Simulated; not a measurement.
# AlGaHO+ (triplet): correlated methods under varied settings, part 2 of 2

Gaussian basis; the settings change from run to run. Earlier steps stand in the parts before.

## Step 6: MRCISD+Q(relaxed)(2,6)/STO-3G

The input, in.yaml:

```yaml
crystal:
  periodic: [false, false, false]
  atoms:
    - {symbol: Ga, position_ang: [0.000000, -0.063778, 1.117653]}
    - {symbol: Al, position_ang: [0.000000, 0.534774, -1.326746]}
    - {symbol: O, position_ang: [0.000000, -0.751594, -2.515678]}
    - {symbol: H, position_ang: [0.000000, 2.026705, -1.864334]}
basis:
  gaussian: {orbitals: STO-3G}
total_charge: 1
magnetization: {spin_polarized: false, initial_magnetization: 2}
correlation: {method: fic_mrcisd_q_relaxed, electrons: outside_noble_gas, active_space: {window: {electrons: 2, orbitals: 6}, states: [{multiplicity: 3, weights: [1, 0.5, 1]}]}}
accuracy: high
```

Launch:

```
dft run in.yaml --threads 1 --pin off --events-out ev --progress --plain --max-ram 2393MiB
```

Log:

```text
Functional definition: HF
  name "HF"
  cite "Fock, Z. Phys. 61, 126 (1930) doi:10.1007/BF01340294"
  parent pbe
  exchange = exact_x
  correlation = 0
498 factors; integrals over basis functions are off by at most 2.4e-8 eV
mean field evaluation 1: about -60221.0553 eV, gradient 5.4e1 eV
mean field evaluation 2: about -60221.0853 eV, gradient 5.4e1 eV
mean field evaluation 4: about -60246.4876 eV, gradient 1.7e1 eV
mean field evaluation 8: about -60248.4976 eV, gradient 4.5e0 eV
mean field evaluation 16: about -60251.8513 eV, gradient 7.5e-3 eV
mean field evaluation 32: about -60251.8499 eV, gradient 8.6e-2 eV
mean field evaluation 64: about -60251.4838 eV, gradient 5.8e-2 eV
mean field evaluation 96: about -60248.0626 eV, gradient 5.6e0 eV
mean field evaluation 128: about -60251.4841 eV, gradient 3.8e-4 eV
mean field evaluation 160: about -60247.9211 eV, gradient 8.8e0 eV
mean field evaluation 192: about -60247.9481 eV, gradient 1.8e-3 eV
mean field -60251.85116330 eV, -2214.2146900797 hartree, gradient 1.8e-8 eV, S^2 2.000000; 14 other end points of the search recorded, 0 dependent functions left out
[... 1 line left out ...]
state -60249.71951375 eV, -2214.1363534037 hartree
state -60248.17045769 eV, -2214.0794266433 hartree
state -60248.10700825 eV, -2214.0770949195 hartree
contracted CI cycle   1: correlation 0.00000000 eV, 0.0000000000 hartree, residual 1.05e1 eV
contracted CI cycle   2: correlation -3.77340574 eV, -0.1386701033 hartree, residual 4.01e0 eV
contracted CI cycle   3: correlation -4.28886542 eV, -0.1576128971 hartree, residual 1.32e0 eV
contracted CI cycle   4: correlation -4.35425155 eV, -0.1600157930 hartree, residual 6.02e-1 eV
contracted CI cycle   5: correlation -4.36793732 eV, -0.1605187359 hartree, residual 3.19e-1 eV
contracted CI cycle   6: correlation -4.37230815 eV, -0.1606793608 hartree, residual 2.09e-1 eV
contracted CI cycle   7: correlation -4.37418794 eV, -0.1607484417 hartree, residual 1.19e-1 eV
contracted CI cycle   8: correlation -4.37469954 eV, -0.1607672428 hartree, residual 5.93e-2 eV
contracted CI cycle   9: correlation -4.37483582 eV, -0.1607722509 hartree, residual 3.61e-2 eV
contracted CI cycle  10: correlation -4.37489835 eV, -0.1607745489 hartree, residual 2.21e-2 eV
contracted CI cycle  11: correlation -4.37491717 eV, -0.1607752404 hartree, residual 1.16e-2 eV
contracted CI cycle  12: correlation -4.37492211 eV, -0.1607754222 hartree, residual 6.08e-3 eV
contracted CI cycle  13: correlation -4.37492360 eV, -0.1607754768 hartree, residual 3.40e-3 eV
contracted CI cycle  14: correlation -4.37492404 eV, -0.1607754932 hartree, residual 2.06e-3 eV
contracted CI cycle  15: correlation -4.37492425 eV, -0.1607755009 hartree, residual 1.41e-3 eV
contracted CI cycle  16: correlation -4.37492434 eV, -0.1607755040 hartree, residual 8.36e-4 eV
contracted CI cycle  17: correlation -4.37492437 eV, -0.1607755050 hartree, residual 5.16e-4 eV
contracted CI cycle  18: correlation -4.37492438 eV, -0.1607755055 hartree, residual 3.61e-4 eV
contracted CI cycle  19: correlation -4.37492438 eV, -0.1607755057 hartree, residual 2.24e-4 eV
contracted CI cycle  20: correlation -4.37492439 eV, -0.1607755058 hartree, residual 1.47e-4 eV
contracted CI cycle  21: correlation -4.37492439 eV, -0.1607755058 hartree, residual 9.79e-5 eV
contracted CI cycle  22: correlation -4.37492439 eV, -0.1607755059 hartree, residual 5.95e-5 eV
contracted CI cycle  23: correlation -4.37492439 eV, -0.1607755059 hartree, residual 3.71e-5 eV
contracted CI cycle  24: correlation -4.37492439 eV, -0.1607755059 hartree, residual 2.28e-5 eV
contracted CI cycle  25: correlation -4.37492439 eV, -0.1607755059 hartree, residual 1.35e-5 eV
contracted CI cycle  26: correlation -4.37492439 eV, -0.1607755059 hartree, residual 7.62e-6 eV
contracted CI cycle  27: correlation -4.37492439 eV, -0.1607755059 hartree, residual 4.26e-6 eV
contracted CI cycle  28: correlation -4.37492439 eV, -0.1607755059 hartree, residual 2.27e-6 eV
[... 660 lines left out ...]
contracted CI cycle   2: correlation -1.80355366 eV, -0.0662793744 hartree, residual 3.12e0 eV
contracted CI cycle   3: correlation -2.11252829 eV, -0.0776339828 hartree, residual 1.15e0 eV
contracted CI cycle   4: correlation -2.15960261 eV, -0.0793639323 hartree, residual 5.63e-1 eV
contracted CI cycle   5: correlation -2.17226202 eV, -0.0798291567 hartree, residual 3.38e-1 eV
contracted CI cycle   6: correlation -2.18713410 eV, -0.0803756956 hartree, residual 7.45e-1 eV
contracted CI cycle   7: correlation -2.16247331 eV, -0.0794694283 hartree, residual 5.27e-1 eV
contracted CI cycle   8: correlation -2.16957485 eV, -0.0797304052 hartree, residual 1.93e-1 eV
contracted CI cycle   9: correlation -2.17092270 eV, -0.0797799379 hartree, residual 8.82e-2 eV
contracted CI cycle  10: correlation -2.17122910 eV, -0.0797911976 hartree, residual 5.60e-2 eV
contracted CI cycle  11: correlation -2.17134462 eV, -0.0797954429 hartree, residual 3.30e-2 eV
contracted CI cycle  12: correlation -2.17141090 eV, -0.0797978787 hartree, residual 3.25e-2 eV
contracted CI cycle  13: correlation -2.17125316 eV, -0.0797920820 hartree, residual 7.71e-2 eV
contracted CI cycle  14: correlation -2.17135561 eV, -0.0797958468 hartree, residual 1.98e-2 eV
contracted CI cycle  15: correlation -2.17136858 eV, -0.0797963234 hartree, residual 9.60e-3 eV
contracted CI cycle  16: correlation -2.17137203 eV, -0.0797964503 hartree, residual 5.63e-3 eV
contracted CI cycle  17: correlation -2.17137324 eV, -0.0797964948 hartree, residual 3.47e-3 eV
contracted CI cycle  18: correlation -2.17137387 eV, -0.0797965178 hartree, residual 2.69e-3 eV
contracted CI cycle  19: correlation -2.17137497 eV, -0.0797965582 hartree, residual 6.81e-3 eV
contracted CI cycle  20: correlation -2.17137313 eV, -0.0797964909 hartree, residual 4.60e-3 eV
contracted CI cycle  21: correlation -2.17137376 eV, -0.0797965139 hartree, residual 1.94e-3 eV
contracted CI cycle  22: correlation -2.17137390 eV, -0.0797965191 hartree, residual 9.47e-4 eV
contracted CI cycle  23: correlation -2.17137394 eV, -0.0797965204 hartree, residual 5.20e-4 eV
contracted CI cycle  24: correlation -2.17137395 eV, -0.0797965208 hartree, residual 3.47e-4 eV
contracted CI cycle  25: correlation -2.17137396 eV, -0.0797965211 hartree, residual 2.87e-4 eV
contracted CI cycle  26: correlation -2.17137401 eV, -0.0797965232 hartree, residual 3.29e-3 eV
contracted CI cycle  27: correlation -2.17137395 eV, -0.0797965209 hartree, residual 2.99e-4 eV
contracted CI cycle  28: correlation -2.17137395 eV, -0.0797965210 hartree, residual 1.59e-4 eV
contracted CI cycle  29: correlation -2.17137396 eV, -0.0797965211 hartree, residual 1.01e-4 eV
contracted CI cycle  30: correlation -2.17137396 eV, -0.0797965211 hartree, residual 6.63e-5 eV
contracted CI cycle  31: correlation -2.17137396 eV, -0.0797965211 hartree, residual 4.14e-5 eV
contracted CI cycle  32: correlation -2.17137396 eV, -0.0797965211 hartree, residual 3.54e-5 eV
contracted CI cycle  33: correlation -2.17137396 eV, -0.0797965211 hartree, residual 4.85e-4 eV
contracted CI cycle  34: correlation -2.17137396 eV, -0.0797965211 hartree, residual 3.42e-5 eV
contracted CI cycle  35: correlation -2.17137396 eV, -0.0797965211 hartree, residual 1.63e-5 eV
contracted CI cycle  36: correlation -2.17137396 eV, -0.0797965211 hartree, residual 8.39e-6 eV
contracted CI cycle  37: correlation -2.17137396 eV, -0.0797965211 hartree, residual 4.25e-6 eV
contracted CI cycle  38: correlation -2.17137396 eV, -0.0797965211 hartree, residual 2.51e-6 eV
contracted CI cycle  39: correlation -2.17137396 eV, -0.0797965211 hartree, residual 3.86e-6 eV
contracted CI cycle  40: correlation -2.17137396 eV, -0.0797965211 hartree, residual 3.73e-6 eV
contracted CI cycle  41: correlation -2.17137396 eV, -0.0797965211 hartree, residual 1.29e-6 eV
contracted CI cycle  42: correlation -2.17137396 eV, -0.0797965211 hartree, residual 6.71e-7 eV
state -60247.03861139 eV, -2214.0378320590 hartree; corrected -60249.43709949 eV, -2214.1259748712 hartree
state -60249.13919986 eV, -2214.1150272614 hartree; corrected -60251.50299727 eV, -2214.2018952140 hartree
state -60247.18774686 eV, -2214.0433126864 hartree; corrected -60249.56954581 eV, -2214.1308421833 hartree
state -60247.03861139 eV, -2214.0378320590 hartree; corrected -60249.43709949 eV, -2214.1259748712 hartree
the orbitals are reached from a further start. From the first start the search ends at -60248.76470034 eV, -2214.1012646579 hartree
WARN: 2 active orbitals are nearly empty or full. The corrections depend on them more than the energy does, and are more stable in an active space without them
WARN: the results are in doubt because another end's mean lies 0.856 eV lower, and its corrected mean 0.714 eV higher
Total energy: -60250.28994787 eV, -2214.1573164708 hartree
In doubt: another end's mean lies 0.856 eV lower, and its corrected mean 0.714 eV higher
```

Wall time 23 s (1 thread of Arm Neoverse V2, shared host).

From the report: 26 determinants; active occupations (of the averaged states) 1.00, 0.40, 0.40, 0.20, 0.00, 0.00. Mind the lines of doubt at the end of the log.

## Step 7: CCSD(T) on ROHF/6-31G

The input, in.yaml:

```yaml
crystal:
  periodic: [false, false, false]
  atoms:
    - {symbol: Ga, position_ang: [0.000000, -0.063778, 1.117653]}
    - {symbol: Al, position_ang: [0.000000, 0.534774, -1.326746]}
    - {symbol: O, position_ang: [0.000000, -0.751594, -2.515678]}
    - {symbol: H, position_ang: [0.000000, 2.026705, -1.864334]}
basis:
  gaussian: {orbitals: 6-31G, fitting: {mean_field: def2-universal-jkfit}}
total_charge: 1
magnetization: {spin_polarized: false, initial_magnetization: 2}
correlation: {method: ccsd_t, electrons: valence}
```

Launched as before.

Log, shortened:

```text
Functional definition: HF
  name "HF"
  cite "Fock, Z. Phys. 61, 126 (1930) doi:10.1007/BF01340294"
  parent pbe
[...]
489 factors; integrals over basis functions are off by at most 9.4e-2 eV
[...]
mean field -60951.91544569 eV, -2239.9415779370 hartree, gradient 4.5e-6 eV, S^2 2.000000; 20 other end points of the search recorded, 0 dependent functions left out
[...]
determinant -60951.91544569 eV, -2239.9415779370 hartree, with singles and doubles -60960.57523486 eV, -2240.2598193190 hartree
determinant -60951.69853496 eV, -2239.9336066147 hartree, with singles and doubles -60960.31721083 eV, -2240.2503371108 hartree
determinant -60950.54851250 eV, -2239.8913440686 hartree, with singles and doubles -60959.34704864 eV, -2240.2146843082 hartree
determinant -60949.99301934 eV, -2239.8709300717 hartree, with singles and doubles -60958.73252603 eV, -2240.1921010188 hartree
[...]
determinant -60949.51090241 eV, -2239.8532126012 hartree, with singles and doubles -60958.15196898 eV, -2240.1707659405 hartree
determinant -60948.59704549 eV, -2239.8196289790 hartree, with singles and doubles -60957.43468787 eV, -2240.1444063458 hartree
determinant -60951.91544569 eV, -2239.9415779370 hartree, with singles and doubles -60960.58532513 eV, -2240.2601901299 hartree
determinant -60951.69853496 eV, -2239.9336066147 hartree, with singles and doubles -60960.32249937 eV, -2240.2505314612 hartree
15 core orbitals not correlated: weight in the atoms' cores, before any rotation towards them, 1.000 or more for the frozen orbitals, at most 0.000 for the correlated occupied ones
reference -60951.91544569 eV, -2239.9415779370 hartree; 12, 10 occupied and 26, 28 virtual orbitals, 489 factors
second order -8.30530935 eV of doubles, -0.06313770 eV of singles
cycle   1  -8.66988789 eV  change   -8.4e-6 eV  update   5.0e-6
perturbative correction -0.15697132 eV, -0.0057685897 hartree
Total energy: -60960.74230490 eV, -2240.2659590300 hartree
```

It took 28 s on 1 thread of Arm Neoverse V2, shared host.

From the report: correlation -8.8269 eV; T1 0.029; largest double amplitude 0.05.

## Step 8: NEVPT4(SD)(2,3)/STO-3G

in.yaml, as its differences from that of step 7:

```diff
@@ -8,5 +8,7 @@
 basis:
-  gaussian: {orbitals: 6-31G, fitting: {mean_field: def2-universal-jkfit}}
+  gaussian: {orbitals: STO-3G}
 total_charge: 1
 magnetization: {spin_polarized: false, initial_magnetization: 2}
-correlation: {method: ccsd_t, electrons: valence}
+hamiltonian: {pseudopotentials: {relativity: none}}
+correlation: {method: fic_nevpt4_sd, electrons: outside_noble_gas, active_space: {window: {electrons: 2, orbitals: 3}, states: [{multiplicity: 3, weights: [1, 1]}]}}
+accuracy: high
```

Same command.

Log, shortened:

```text
Functional definition: HF
  name "HF"
  cite "Fock, Z. Phys. 61, 126 (1930) doi:10.1007/BF01340294"
  parent pbe
[...]
498 factors; integrals over basis functions are off by at most 2.4e-8 eV
[...]
mean field -60251.85116330 eV, -2214.2146900797 hartree, gradient 1.8e-8 eV, S^2 2.000000; 14 other end points of the search recorded, 0 dependent functions left out
reference -60251.85116330 eV, -2214.2146900797 hartree; 27, 25 occupied and 6, 8 virtual orbitals, 498 factors
state -60250.40195689 eV, -2214.1614327266 hartree
state -60247.72583719 eV, -2214.0630871415 hartree
state -60250.40195689 eV, -2214.1614327266 hartree; corrected -60254.74394095 eV, -2214.3209976974 hartree
state -60247.72583719 eV, -2214.0630871415 hartree; corrected -60259.36682659 eV, -2214.4908856114 hartree
WARN: the results are in doubt because a perturber of the state at -60247.72583719 eV, -2214.0630871415 hartree has the amplitude 0.84; its orbitals belong in the active space
Total energy: -60257.05538377 eV, -2214.4059416544 hartree
In doubt: a perturber of the state at -60247.72583719 eV, -2214.0630871415 hartree has the amplitude 0.84; its orbitals belong in the active space
```

It took 5.5 s on 1 thread of Arm Neoverse V2, shared host.

From the report: 5 determinants; active occupations (of the averaged states) 1.00, 0.50, 0.50. The program marks this result as in doubt; its last lines say why.

## Step 9: CCSD/cc-pVDZ

The input, in.yaml:

```yaml
crystal:
  periodic: [false, false, false]
  atoms:
    - {symbol: Ga, position_ang: [0.000000, -0.063778, 1.117653]}
    - {symbol: Al, position_ang: [0.000000, 0.534774, -1.326746]}
    - {symbol: O, position_ang: [0.000000, -0.751594, -2.515678]}
    - {symbol: H, position_ang: [0.000000, 2.026705, -1.864334]}
basis:
  gaussian: {orbitals: cc-pVDZ}
total_charge: 1
magnetization: {spin_polarized: false, initial_magnetization: 2}
hamiltonian: {xc: {name: PBE0}}
correlation: {method: ccsd, electrons: outside_noble_gas}
```

Same command.

Log, shortened:

```text
Functional definition: PBE0
  name "PBE0"
  cite "Adamo & Barone, J. Chem. Phys. 110, 6158 (1999) doi:10.1063/1.478522"
  cite "Perdew, Burke & Ernzerhof, Phys. Rev. Lett. 77, 3865 (1996) doi:10.1103/PhysRevLett.77.3865"
  parent pbe
[...]
675 factors; integrals over basis functions are off by at most 8.0e-4 eV
[...]
mean field -61015.39730498 eV, -2242.2744932365 hartree, gradient 1.9e-6 eV, S^2 2.000000; 4 other end points of the search recorded, 0 dependent functions left out
[...]
20 core orbitals not correlated: weight in the atoms' cores, before any rotation towards them, 0.929 or more for the frozen orbitals, at most 0.112 for the correlated occupied ones
reference -60960.94312548 eV, -2240.2733390501 hartree; 7, 5 occupied and 37, 39 virtual orbitals, 675 factors
second order -6.40737100 eV of doubles, -0.42897466 eV of singles
cycle   1  -7.02653332 eV  change   -2.0e-1 eV  update   1.1e-1
[...]
cycle  17  -7.41810970 eV  change   -6.5e-7 eV  update   1.3e-5
Total energy: -60968.36123518 eV, -2240.5459495535 hartree
```

It took 17 s on 1 thread of Arm Neoverse V2, shared host.

From the report: correlation -7.4181 eV; T1 0.025; largest double amplitude 0.04. The orbitals are Kohn-Sham ones, so correlation energy and T1 don't compare with those on Hartree-Fock orbitals.

## Step 10: The runs in one table

Where basis and cores are those of an earlier UCCSDT(Q)/cc-pVDZ run (-60968.8040 eV), and the records show the same count of frozen orbitals and kind of state, the miss against it is given; a blank cell means that this couldn't be shown. † marks a result that the program doubts.

```tsv
level	correlated	functions	energy (eV)	from UCCSDT(Q) (meV)	time
BCCD on ROHF/def2-SVP	outside noble gas	69	-60958.7123		37 s
BCCD on UHF/cc-pVDZ	outside noble gas	64	-60968.5728	231.1	29 s
BCCD(T) on ROHF/cc-pVDZ	outside noble gas	64	-60968.7455	58.5	36 s
MP2 on ROHF/cc-pVDZ	outside noble gas	64	-60967.6396	1164.4	17 s
MRCISD+Q(relaxed)(2,6)/STO-3G (mean of several states) †	outside noble gas	33	-60250.2899		23 s
CCSD(T) on ROHF/6-31G	valence	53	-60960.7423		28 s
NEVPT4(SD)(2,3)/STO-3G (mean of several states) †	outside noble gas	33	-60257.0554		5.5 s
CCSD/cc-pVDZ (on PBE0 orbitals)	outside noble gas	64	-60968.3612	442.8	17 s
```

## Step 11: Summary of results

The summary covers parts 1 to 2.

```
quantity                                                     value
    runs                                                         8
quickest  NEVPT4(SD)(2,3)/STO-3G (mean of several states) †, 5.5 s
 slowest                               BCCD on ROHF/def2-SVP, 37 s
```

Total energies in different bases, with other cores or another treatment of relativity can't be set against each other. «valence» and «outside noble gas» are the program's key words; the logs give how many orbitals each freezes, and for Ga to Kr the 3d shell needn't follow the word's plain sense. BCCD on ROHF/def2-SVP took 7 times as long as NEVPT4(SD)(2,3)/STO-3G (mean of several states) †; the jobs differ in more than the method. Among the correlated runs with a miss given, it spans +58 to +1164 meV. Cores frozen from Kohn-Sham orbitals shift the total energy.
